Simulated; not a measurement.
# ThRu3B2 (ThB2Ru3-type): an atom of B hops into a vacancy

Aim: the barrier for B3 to jump 3.03 Å into the empty B site beside it, in a 1×1×2 supercell of ThRu3B2 (ThB2Ru3-type) with one B atom removed. Both ends are relaxed, then joined by a climbing-image band.

Program: an electronic-structure code. Level of theory: DFT PBEsol, scalar-relativistic, plane waves, PAW. These are calculated values, not measurements.

7 further runs of the same task are left out: 7 set aside as unsound or not needed.

### 1 The structure to begin with

The cell holds 11 atoms (B3Ru6Th2): a = 5.499 Å, b = 5.499 Å, c = 6.069 Å, α = 90.00°, β = 90.00°, γ = 120.00°.

The empty site lies at (2.75, 1.59, 3.03) Å, and B3 starts at (2.75, 1.59, 0.00) Å.

Coordinates:

```xyz
11
Lattice="5.4986 0.0000 0.0000 -2.7493 4.7619 0.0000 0.0000 0.0000 6.0688" Properties=species:S:1:pos:R:3 pbc="T T T"
Th    0.0000    0.0000    0.0000
B     0.0000    3.1746    0.0000
B     2.7493    1.5873    0.0000
Ru    2.7493    0.0000    1.5172
Ru    1.3746    2.3810    1.5172
Ru   -1.3746    2.3810    1.5172
Th    0.0000    0.0000    3.0344
B     0.0000    3.1746    3.0344
Ru    2.7493    0.0000    4.5516
Ru    1.3746    2.3810    4.5516
Ru   -1.3746    2.3810    4.5516
```

It repeats 1×1×2 times the cell relaxed before (13.242 Å³/atom at 0.00 GPa).

### 2 The perfect supercell

Input file input.yaml:

```yaml
crystal:
  lattice:
    - [5.4985718682, 0.0, 0.0]
    - [-2.7492859341, 4.7619029224, 0.0]
    - [0.0, 0.0, 6.0687544874]
  atoms:
    - { symbol: Th, position: [0.0, 0.0, 0.0] }
    - { symbol: B, position: [0.3333333333, 0.6666666667, 0.0] }
    - { symbol: B, position: [0.6666666667, 0.3333333333, 0.0] }
    - { symbol: Ru, position: [0.5, 0.0, 0.25] }
    - { symbol: Ru, position: [0.5, 0.5, 0.25] }
    - { symbol: Ru, position: [0.0, 0.5, 0.25] }
    - { symbol: Th, position: [0.0, 0.0, 0.5] }
    - { symbol: B, position: [0.3333333333, 0.6666666667, 0.5] }
    - { symbol: B, position: [0.6666666667, 0.3333333333, 0.5] }
    - { symbol: Ru, position: [0.5, 0.0, 0.75] }
    - { symbol: Ru, position: [0.5, 0.5, 0.75] }
    - { symbol: Ru, position: [0.0, 0.5, 0.75] }
basis:
  ecutwfc: 420
  ecutrho_ratio: 4
kpoints:
  mp_grid: { grid: [3, 3, 3] }
hamiltonian:
  xc: pbesol
scf:
  occupations: { method: gaussian, width: 0.05 }
output:
  forces: true
  stress: true
  eigenvalues: true
```

On the command line:

```
> dft run input.yaml --threads 8 --pin off --max-ram 12288MiB --backend cpu --events-out ev --progress --plain --runs-dir out
```

The program printed, cut to the lines that bear on the results:

```text
Warning: RAYON_NUM_THREADS=8 ignored (pool sized by the plan → 8); use --threads N
[...]
Pseudopotentials: kind: paw
Pseudopotential: Th, paw, valence charge 12, recommended cutoff 420 eV (normal), Th.paw
Pseudopotential: B, paw, valence charge 3, recommended cutoff 420 eV (normal), B.paw
Pseudopotential: Ru, paw, valence charge 16, recommended cutoff 420 eV (normal), Ru.paw
Functional definition: PBEsol
[...]
Crystal: 12 atoms, lattice volume = 158.902 Å³
Basis set: ecut = 420 eV, 3087 PW (Γ), exchange–correlation on 80×80×90 points (8 copies of the dense FFT grid, shifted against one another)
Bands: 80, of which v1, the nominal top of the filled ones, is band 66 counted from 1 (65 counted from 0)
Symmetry: 48 space group operations
Space group: P6/mmm (ITA 191), of the structure as read, at distance tolerance 5.4e-5 Å
k-points: 6 of 27
[...]
SCF iter   1: F=—  HF=-61628.293388 eV  |F-HF|=—  |Δ(HF+E_count)|=         —  Δρ=9.61e-3  dr2=2.44e-1  ethr=1.77e-3  ⟨swp⟩=5.2  Hψ=1631  notcnv=0  defer=3
[...]
SCF iter   9: F=-61628.239926 eV  HF=-61628.239926 eV  |F-HF|=2.87e-9  |Δ(HF+E_count)|=   1.51e-8  Δρ=1.17e-6  dr2=3.43e-9  ethr=7.58e-11  ⟨swp⟩=12.8  Hψ=2252  notcnv=0
[...]
SCF converged after 9 iterations
Free energy (F): -61628.239926 eV
[...]
E sigma→0 (E₀):  -61628.229211 eV
Entropy (-TS):   -0.021429 eV (-1.786 meV/atom)
Fermi energy:    19.841452 eV
[...]
--- Forces (eV/Å), atoms counted from 1 ---
  atom   1  Th    -0.00000000    -0.00000000     0.00000000
  atom   2  B     -0.00000000     0.00000000     0.00000000
  atom   3  B     -0.00000000    -0.00000000     0.00000000
  atom   4  Ru     0.00000000     0.00000000     0.00000000
  atom   5  Ru     0.00000000     0.00000000     0.00000000
  atom   6  Ru     0.00000000     0.00000000     0.00000000
  atom   7  Th    -0.00000000    -0.00000000     0.00000000
  atom   8  B     -0.00000000     0.00000000     0.00000000
[...]
--- Stress (GPa, compression-positive) ---
        1.929530      -0.000000       0.000000
        0.000000       1.929530       0.000000
        0.000000       0.000000      -3.450195
  P = ⅓ Tr σ = 0.1363 GPa (1.363 kbar)
--- Band table (eV; the first three rows and the last of 6) ---
[...]
```

It took 1.2 s on 8 threads of Arm Neoverse V1, shared host; peak memory 0.69 GiB.

In short: volume 13.242 Å³/atom, pressure 0.14 GPa, no gap.

### 3 Relaxing the first end

input.yaml: that of step 2 with these lines changed.

```diff
@@ -14,3 +14,2 @@
     - { symbol: B, position: [0.3333333333, 0.6666666667, 0.5] }
-    - { symbol: B, position: [0.6666666667, 0.3333333333, 0.5] }
     - { symbol: Ru, position: [0.5, 0.0, 0.75] }
@@ -31 +30,4 @@
   eigenvalues: true
+relax:
+  f_tol: 0.03
+  max_steps: 30
```

On the command line:

```
> dft run input.yaml --threads 8 --pin off --max-ram 12288MiB --backend cpu --events-out ev --progress --plain --runs-dir out
```

The program printed, cut to the lines that bear on the results:

```text
Warning: output.stress: scf.convergence.dr2_threshold = 1e-7 eV (the SCF's general default) is looser than the 1.1e-9 eV advised for a printed stress (1e-10 eV for each atom of the cell: 11). What an SCF threshold leaves in a stress goes as its square root, and in the free energy as the [...]
Warning: RAYON_NUM_THREADS=8 ignored (pool sized by the plan → 8); use --threads N
[...]
Pseudopotentials: kind: paw
Pseudopotential: Th, paw, valence charge 12, recommended cutoff 420 eV (normal), Th.paw
Pseudopotential: B, paw, valence charge 3, recommended cutoff 420 eV (normal), B.paw
Pseudopotential: Ru, paw, valence charge 16, recommended cutoff 420 eV (normal), Ru.paw
Functional definition: PBEsol
[...]
Crystal: 11 atoms, lattice volume = 158.902 Å³
Basis set: ecut = 420 eV, 3087 PW (Γ), exchange–correlation on 80×80×90 points (8 copies of the dense FFT grid, shifted against one another)
Bands: 78, of which v1, the nominal top of the filled ones, is band 65 counted from 1 (64 counted from 0)
Symmetry: 12 space group operations
Space group: P-6m2 (ITA 187), of the structure as read, at distance tolerance 5.4e-5 Å
k-points: 6 of 27 (time reversal used)
[...]
SCF iter   1: F=—  HF=-61473.062194 eV  |F-HF|=—  |Δ(HF+E_count)|=         —  Δρ=1.30e-2  dr2=3.12e-1  ethr=1.77e-3  ⟨swp⟩=5.2  Hψ=1671  notcnv=0  defer=2
[...]
relax step   1: F+E_penalty+E_count = -61473.02581450 eV  Δ(F+E_penalty+E_count) = +0.000e0 eV  max|allowed force component| = 4.489e-1 eV/Å  Δτ_max = 0.0000 Å  (6 SCF iters, dr2 threshold 2.25e-5 eV, accepted)
[...]
relax step   2: F+E_penalty+E_count = -61473.05440928 eV  Δ(F+E_penalty+E_count) = -2.859e-2 eV  max|allowed force component| = 5.784e-2 eV/Å  Δτ_max = 0.0194 Å  (6 SCF iters, dr2 threshold 1.26e-5 eV, accepted)
[...]
relax step   3: F+E_penalty+E_count = -61473.05530149 eV  Δ(F+E_penalty+E_count) = -8.922e-4 eV  max|allowed force component| = 2.473e-3 eV/Å  Δτ_max = 0.0044 Å  (6 SCF iters, accepted)
```

### 4 More of the same log: one B removed, atoms relaxed

The log, continued, cut to the lines that bear on the results:

```text
SCF converged after 6 iterations
Free energy (F): -61473.055301 eV
[...]
E sigma→0 (E₀):  -61473.047109 eV
Entropy (-TS):   -0.016385 eV (-1.490 meV/atom)
Fermi energy:    19.084400 eV
[...]
--- Forces (eV/Å), atoms counted from 1 ---
  atom   1  Th     0.00000000    -0.00000000     0.00000000
  atom   2  B      0.00000000     0.00000000     0.00000000
  atom   3  B      0.00000000    -0.00000000     0.00000000
  atom   4  Ru     0.00000000     0.00082507     0.00247297
  atom   5  Ru     0.00071453    -0.00041253     0.00247297
  atom   6  Ru    -0.00071453    -0.00041253     0.00247297
  atom   7  Th     0.00000000    -0.00000000     0.00000000
  atom   8  B      0.00000000     0.00000000     0.00000000
[...]
--- Stress (GPa, compression-positive) ---
       -6.589806       0.000000       0.000000
        0.000000      -6.589806       0.000000
[...]
  atoms:
    - { symbol: Th, position: [4.354323693876783e-17, 4.7563035293115196e-17, -6.496478581689714e-20] }
    - { symbol: B, position: [0.3333333333333334, 0.6666666666666669, -6.496478581689714e-20] }
    - { symbol: B, position: [0.6666666666666669, 0.3333333333333334, -6.496478581689714e-20] }
    - { symbol: Ru, position: [0.5014124846723653, 0.0028249693447306694, 0.24748641099205745] }
    - { symbol: Ru, position: [0.5014124846723653, 0.49858751532763473, 0.24748641099205745] }
    - { symbol: Ru, position: [-0.0028249693447305047, 0.49858751532763473, 0.24748641099205745] }
    - { symbol: Th, position: [4.354323693876783e-17, 4.7563035293115196e-17, 0.49999999999999994] }
    - { symbol: B, position: [0.3333333333333334, 0.6666666666666669, 0.49999999999999994] }
    - { symbol: Ru, position: [0.5014124846723653, 0.0028249693447306694, 0.7525135890079425] }
    - { symbol: Ru, position: [0.5014124846723653, 0.49858751532763473, 0.7525135890079425] }
    - { symbol: Ru, position: [-0.0028249693447305047, 0.49858751532763473, 0.7525135890079425] }
```

It took 4 s on 8 threads of Arm Neoverse V1, shared host; peak memory 0.69 GiB.

Relaxation path:

```csv
step,energy from step 1 (eV/cell),largest force component (eV/Å)
1,0.0000,0.4489
2,-0.0286,0.0578
3,-0.0295,0.0025
```

Step 1 is the start.

The largest move, 0.02 Å, is shared by several atoms, Ru9 among them.

### 5 Relaxing the second end

B3 now sits on the site that was empty.

input.yaml: that of step 3 with these lines changed.

```diff
@@ -8,3 +8,3 @@
     - { symbol: B, position: [0.3333333333, 0.6666666667, 0.0] }
-    - { symbol: B, position: [0.6666666667, 0.3333333333, 0.0] }
+    - { symbol: B, position: [0.6666666667, 0.3333333333, 0.5] }
     - { symbol: Ru, position: [0.5, 0.0, 0.25] }
```

On the command line:

```
> dft run input.yaml --threads 8 --pin off --max-ram 12288MiB --backend cpu --events-out ev --progress --plain --runs-dir out
```

The program printed, cut to the lines that bear on the results:

```text
Warning: output.stress: scf.convergence.dr2_threshold = 1e-7 eV (the SCF's general default) is looser than the 1.1e-9 eV advised for a printed stress (1e-10 eV for each atom of the cell: 11). What an SCF threshold leaves in a stress goes as its square root, and in the free energy as the [...]
Warning: RAYON_NUM_THREADS=8 ignored (pool sized by the plan → 8); use --threads N
[...]
Pseudopotentials: kind: paw
Pseudopotential: Th, paw, valence charge 12, recommended cutoff 420 eV (normal), Th.paw
Pseudopotential: B, paw, valence charge 3, recommended cutoff 420 eV (normal), B.paw
Pseudopotential: Ru, paw, valence charge 16, recommended cutoff 420 eV (normal), Ru.paw
Functional definition: PBEsol
[...]
Crystal: 11 atoms, lattice volume = 158.902 Å³
Basis set: ecut = 420 eV, 3087 PW (Γ), exchange–correlation on 80×80×90 points (8 copies of the dense FFT grid, shifted against one another)
Bands: 78, of which v1, the nominal top of the filled ones, is band 65 counted from 1 (64 counted from 0)
Symmetry: 12 space group operations
Space group: P-6m2 (ITA 187), of the structure as read, at distance tolerance 5.4e-5 Å
k-points: 6 of 27 (time reversal used)
[...]
SCF iter   1: F=—  HF=-61473.062141 eV  |F-HF|=—  |Δ(HF+E_count)|=         —  Δρ=1.30e-2  dr2=3.11e-1  ethr=1.77e-3  ⟨swp⟩=5.3  Hψ=1670  notcnv=0  defer=1
[...]
relax step   1: F+E_penalty+E_count = -61473.02581450 eV  Δ(F+E_penalty+E_count) = +0.000e0 eV  max|allowed force component| = 4.489e-1 eV/Å  Δτ_max = 0.0000 Å  (6 SCF iters, dr2 threshold 2.25e-5 eV, accepted)
[...]
relax step   2: F+E_penalty+E_count = -61473.05440932 eV  Δ(F+E_penalty+E_count) = -2.859e-2 eV  max|allowed force component| = 5.784e-2 eV/Å  Δτ_max = 0.0194 Å  (6 SCF iters, dr2 threshold 1.26e-5 eV, accepted)
[...]
relax step   3: F+E_penalty+E_count = -61473.05530149 eV  Δ(F+E_penalty+E_count) = -8.922e-4 eV  max|allowed force component| = 2.473e-3 eV/Å  Δτ_max = 0.0044 Å  (6 SCF iters, accepted)
```

[end of part 1 of 2]
